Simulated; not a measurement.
Crystal: Mn2Ge.

```xyz
3
Lattice="0.0000 2.7310 2.7310 2.7310 0.0000 2.7310 2.7310 2.7310 0.0000" Properties=species:S:1:pos:R:3 pbc="T T T"
Ge    4.0964    4.0964    4.0964
Mn    1.3655    1.3655    1.3655
Mn    0.0000    0.0000    0.0000
```

The cell comes from a database or a generator and needn't be the stable form of this composition.

Alike in all runs: program unnamed; functional PBEsol; potentials or basis built-in PAW; cutoff 420 eV (not typed: the program's choice for these potentials); k mesh 8 × 8 × 8; occupations fermi-dirac, width 0.05 eV.

Starts and where they ended:

```csv
start,free energy over the lowest (meV/atom),net moment (μB),site or absolute moments (μB),gap
"collinear spin, ferrimagnetic start of up to 4 μB",0.0,0.00,"Ge -0.03; Mn +1.60, -1.51",none (metal or under the smearing width)
no spin polarisation,41.7,-,-,none (metal or under the smearing width)
"collinear spin, antiferromagnetic start of up to 4 μB",0.0,0.00,"Ge -0.03; Mn +1.60, -1.51",none (metal or under the smearing width)
"collinear spin, ferromagnetic start of up to 5.5 μB",0.0,0.00,"Ge +0.03; Mn -1.60, +1.51",none (metal or under the smearing width)
"collinear spin, ferromagnetic start of up to 4 μB",0.0,0.00,"Ge +0.03; Mn -1.60, +1.51",none (metal or under the smearing width)
"collinear spin, random start of up to 2.05 μB",0.0,0.00,"Ge +0.03; Mn -1.60, +1.51",none (metal or under the smearing width)
```

Allowing spin polarisation gains 42 meV/atom. A still lower state may exist.

Caveats: the starting moments weren't kept (some runs).

Run times: 6 timed runs behind this (PBEsol single point; inputs of 3 atoms) took 4.2 to 18 s of wall time each (median 16 s), on 2 threads of Intel Xeon at 2.5 GHz (Skylake/Cascade Lake). Launch command: `dft run input.yaml --threads 2 --pin off --max-ram 5632MiB --backend cpu --events-out ev --progress --plain --runs-dir out`. The hosts were shared, and the program was a development build.
